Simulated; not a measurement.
**TiH+ (triplet): one geometry, many settings at distance Ti1–H2 = 3.188 Å**

Aim: run TiH+ (triplet) at one geometry under a spread of methods and options, and see what each costs and gives.

Method: the settings change from run to run; program: unnamed code, Gaussian basis.

48 further runs of the same task are left out: 30 for a known fault of the program, 18 that didn't finish. Runs told in other sessions of the task aren't counted.

### 1 The system

The geometry derives from a PBE0/def2-TZVP stationary point (not a proven minimum). One bond is set to the value named and the two fragments are kept rigid.

2 atoms, charge 1, spin multiplicity 3.

Atoms are counted from 1 here; the program's logs count them from 0.

No contacts short enough for the rule that draws bonds.

### 2 MP2 on UHF/STO-3G

Input file in.yaml:

```yaml
crystal:
  periodic: [false, false, false]
  atoms:
    - {symbol: Ti, position_ang: [0.000000, 0.000000, 0.000000]}
    - {symbol: H, position_ang: [0.000000, 0.000000, 3.188000]}
basis:
  gaussian: {orbitals: STO-3G}
total_charge: 1
magnetization: {spin_polarized: true, initial_magnetization: 2}
correlation: {method: mp2, electrons: all}
output: {forces: true}
```

Started as:

```console
$ dft run in.yaml --threads 1 --pin off --events-out ev --progress --plain --max-ram 2393MiB
```

The log of the run:

```text
Functional definition: HF
  name "HF"
  cite "Fock, Z. Phys. 61, 126 (1930) doi:10.1007/BF01340294"
  parent pbe
  exchange = exact_x
  correlation = 0
245 factors; integrals over basis functions are off by at most 2.6e-4 eV
mean field evaluation 1: about -22854.9868 eV, gradient 6.2e0 eV
mean field evaluation 2: about -22854.9892 eV, gradient 6.2e0 eV
mean field evaluation 4: about -22855.5967 eV, gradient 7.5e-1 eV
mean field evaluation 8: about -22855.7107 eV, gradient 1.3e-1 eV
mean field evaluation 16: about -22855.7114 eV, gradient 2.5e-1 eV
mean field evaluation 32: about -22855.7421 eV, gradient 7.8e-3 eV
mean field evaluation 64: about -22855.7073 eV, gradient 6.9e-1 eV
mean field evaluation 96: about -22855.7125 eV, gradient 2.5e-6 eV
mean field evaluation 128: about -22855.4564 eV, gradient 1.4e0 eV
mean field evaluation 160: about -22855.7066 eV, gradient 8.0e-1 eV
mean field -22855.74212572 eV, -839.9330309419 hartree, gradient 3.2e-6 eV, S^2 2.259848; 19 other end points of the search recorded, 0 dependent functions left out
reference -22855.74212572 eV, -839.9330309419 hartree; 12, 10 occupied and 7, 9 virtual orbitals, 245 factors
second order -1.94094557 eV of doubles, -0.00000000 eV of singles
the calculation of the forces begins
Total energy: -22857.68307129 eV, -840.0043593758 hartree
Atom 0 at     0.000000     0.000000     0.000000 Å, force    -0.000000    -0.000000     0.093868 eV/Å
Atom 1 at     0.000000     0.000000     3.188000 Å, force     0.000000     0.000000    -0.093868 eV/Å
Dipole moment:     0.000000     0.000000    -0.094460 e Å
```

Run time: 0.69 s. Hardware: 1 thread of Arm Neoverse V1, shared host.

From the report: ⟨S²⟩ of the determinant 2.260 (pure triplet: 2.00).

### 3 CASSCF(2,4)/STO-3G

Input file in.yaml:

```yaml
crystal:
  periodic: [false, false, false]
  atoms:
    - {symbol: Ti, position_ang: [0.000000, 0.000000, 0.000000]}
    - {symbol: H, position_ang: [0.000000, 0.000000, 3.188000]}
basis:
  gaussian: {orbitals: STO-3G}
total_charge: 1
magnetization: {spin_polarized: false, initial_magnetization: 2}
correlation: {active_space: {window: {electrons: 2, orbitals: 4}, states: [{multiplicity: 3, weights: [0.5, 1, 1]}]}}
accuracy: high
scf: {lower_state_search: full}
```

Same command.

The log of the run, cut to the lines that bear on the results:

```text
Functional definition: HF
  name "HF"
  cite "Fock, Z. Phys. 61, 126 (1930) doi:10.1007/BF01340294"
  parent pbe
[...]
345 factors; integrals over basis functions are off by at most 4.9e-9 eV
[...]
mean field -22855.59613362 eV, -839.9276658309 hartree, gradient 1.1e-8 eV, S^2 2.000000; 29 other end points of the search recorded, 0 dependent functions left out
reference -22855.59613362 eV, -839.9276658309 hartree; 12, 10 occupied and 7, 9 virtual orbitals, 345 factors
state -22855.55816037 eV, -839.9262703400 hartree
state -22855.53598197 eV, -839.9254552988 hartree
state -22855.53536905 eV, -839.9254327742 hartree
Total energy: -22855.54017248 eV, -839.9256092972 hartree
```

It took 2.2 s on 1 thread of Arm Neoverse V1, shared host.

From the report: 16 determinants; active occupations (of the averaged states) 1.00, 0.40, 0.40, 0.20.

### 4 NEVPT4(SD)(4,4)/def2-SVPD

Input file in.yaml:

```yaml
crystal:
  periodic: [false, false, false]
  atoms:
    - {symbol: Ti, position_ang: [0.000000, 0.000000, 0.000000]}
    - {symbol: H, position_ang: [0.000000, 0.000000, 3.188000]}
basis:
  gaussian: {orbitals: def2-SVPD}
total_charge: 1
magnetization: {spin_polarized: false, initial_magnetization: 2}
correlation: {method: fic_nevpt4_sd, electrons: outside_noble_gas, active_space: {window: {electrons: 4, orbitals: 4}}}
```

Same command.

The log of the run, cut to the lines that bear on the results:

```text
Functional definition: HF
  name "HF"
  cite "Fock, Z. Phys. 61, 126 (1930) doi:10.1007/BF01340294"
  parent pbe
[...]
437 factors; integrals over basis functions are off by at most 3.5e-4 eV
[...]
mean field -23089.22405557 eV, -848.5133336042 hartree, gradient 2.3e-6 eV, S^2 2.000000; 27 other end points of the search recorded, 0 dependent functions left out
reference -23089.21603339 eV, -848.5130387944 hartree; 12, 10 occupied and 30, 32 virtual orbitals, 437 factors
state -23091.23623953 eV, -848.5872800005 hartree
state -23091.23623953 eV, -848.5872800005 hartree; corrected -23091.49540934 eV, -848.5968043157 hartree
Total energy: -23091.49540934 eV, -848.5968043157 hartree
```

Wall time 13 s (1 thread of Arm Neoverse V1, shared host).

From the report: 36 determinants; active occupations 1.37, 1.00, 1.00, 0.63.

### 5 HF (ROHF)/def2-TZVP

Input file in.yaml:

```yaml
crystal:
  periodic: [false, false, false]
  atoms:
    - {symbol: Ti, position_ang: [0.000000, 0.000000, 0.000000]}
    - {symbol: H, position_ang: [0.000000, 0.000000, 3.188000]}
basis:
  gaussian: {orbitals: def2-TZVP, fitting: {mean_field: def2-universal-jkfit}}
total_charge: 1
magnetization: {spin_polarized: false, initial_magnetization: 2}
hamiltonian: {xc: hf}
scf: {lower_state_search: light}
output: {orbitals: {seedname: orbitals}}
```

Same command.

The log of the run, cut to the lines that bear on the results:

```text
Functional definition: HF
  name "HF"
  cite "Fock, Z. Phys. 61, 126 (1930) doi:10.1007/BF01340294"
  parent pbe
[...]
282 factors; integrals over basis functions are off by at most 1.2e0 eV
[...]
mean field -23092.09005293 eV, -848.6186570644 hartree, gradient 1.5e-6 eV, S^2 2.000000; 19 other end points of the search recorded, 0 dependent functions left out
reference -23092.09005293 eV, -848.6186570644 hartree; 12, 10 occupied and 39, 41 virtual orbitals, 282 factors
Total energy: -23092.09005293 eV, -848.6186570644 hartree
```

It took 5.5 s on 1 thread of Arm Neoverse V1, shared host.

### 6 CCSD(T) on UHF/def2-mTZVP

Input file in.yaml:

```yaml
crystal:
  periodic: [false, false, false]
  atoms:
    - {symbol: Ti, position_ang: [0.000000, 0.000000, 0.000000]}
    - {symbol: H, position_ang: [0.000000, 0.000000, 3.188000]}
basis:
  gaussian: {orbitals: def2-mTZVP}
total_charge: 1
magnetization: {spin_polarized: true, initial_magnetization: 2}
correlation: {method: ccsd_t, electrons: all}
output: {forces: true}
```

Same command.

The log of the run, cut to the lines that bear on the results:

```text
Functional definition: HF
  name "HF"
  cite "Fock, Z. Phys. 61, 126 (1930) doi:10.1007/BF01340294"
  parent pbe
[...]
376 factors; integrals over basis functions are off by at most 1.9e-4 eV
[...]
mean field -23094.02394120 eV, -848.6897261474 hartree, gradient 2.1e-6 eV, S^2 2.946380; 69 other end points of the search recorded, 0 dependent functions left out
determinant -23094.02394120 eV, -848.6897261474 hartree, with singles and doubles -23099.83579584 eV, -848.9033078660 hartree
determinant -23094.02232747 eV, -848.6896668439 hartree, with singles and doubles -23099.83278160 eV, -848.9031970948 hartree
determinant -23094.02184588 eV, -848.6896491459 hartree, with singles and doubles -23099.83191749 eV, -848.9031653395 hartree
determinant -23093.72623557 eV, -848.6787856674 hartree, with singles and doubles -23099.65802071 eV, -848.8967747506 hartree
[...]
determinant -23092.01854432 eV, -848.6160291714 hartree, with singles and doubles -23099.77622160 eV, -848.9011185530 hartree
determinant -23091.75955171 eV, -848.6065113684 hartree, with singles and doubles -23099.60026429 eV, -848.8946522411 hartree
determinant -23091.99158106 eV, -848.6150382898 hartree, with singles and doubles -23099.55661405 eV, -848.8930481247 hartree
reference -23094.02394120 eV, -848.6897261474 hartree; 12, 10 occupied and 24, 26 virtual orbitals, 376 factors
second order -5.29538398 eV of doubles, -0.00000000 eV of singles
cycle   1  -5.82420706 eV  change   -1.2e-8 eV  update   4.2e-6
[...]
cycle  13  -5.82421535 eV  change    1.1e-9 eV  update   1.4e-9
perturbative correction -0.09414331 eV, -0.0034597029 hartree
[...]
Total energy: -23099.94229986 eV, -848.9072218166 hartree
Atom 0 at     0.000000     0.000000     0.000000 Å, force    -0.000000     0.000000     0.377861 eV/Å
Atom 1 at     0.000000     0.000000     3.188000 Å, force    -0.000000     0.000000    -0.377861 eV/Å
Dipole moment:    -0.000000    -0.000000    -0.204409 e Å
```

Wall time 67 s (1 thread of Arm Neoverse V1, shared host).

From the report: ⟨S²⟩ of the determinant 2.946 (pure triplet: 2.00); correlation -5.9184 eV; T1 0.011; largest double amplitude 0.08. The determinant of CCSD(T) (⟨S²⟩ 2.95) is far from a pure spin state, so its energy mixes those of several spin states; high orders of coupled cluster remove much of that, low ones don't.

### 7 All runs side by side

| level | correlated | functions | energy (eV) | time |
| --- | --- | --- | --- | --- |
| MP2 on UHF/STO-3G | all | 19 | -22857.6831 | 0.69 s |
| CASSCF(2,4)/STO-3G (mean of several states) |  | 19 | -22855.5402 | 2.2 s |
| NEVPT4(SD)(4,4)/def2-SVPD | outside noble gas | 42 | -23091.4954 | 13 s |
| HF (ROHF)/def2-TZVP |  | 51 | -23092.0901 | 5.5 s |
| CCSD(T) on UHF/def2-mTZVP | all | 36 | -23099.9423 | 67 s |

### 8 Outcome

```
quantity                            value
    runs                                5
quickest        MP2 on UHF/STO-3G, 0.69 s
 slowest  CCSD(T) on UHF/def2-mTZVP, 67 s
```

What this shows: Total energies in different bases, with other cores or another treatment of relativity can't be set against each other. CCSD(T) on UHF/def2-mTZVP took 97 times as long as MP2 on UHF/STO-3G; the jobs differ in more than the method.
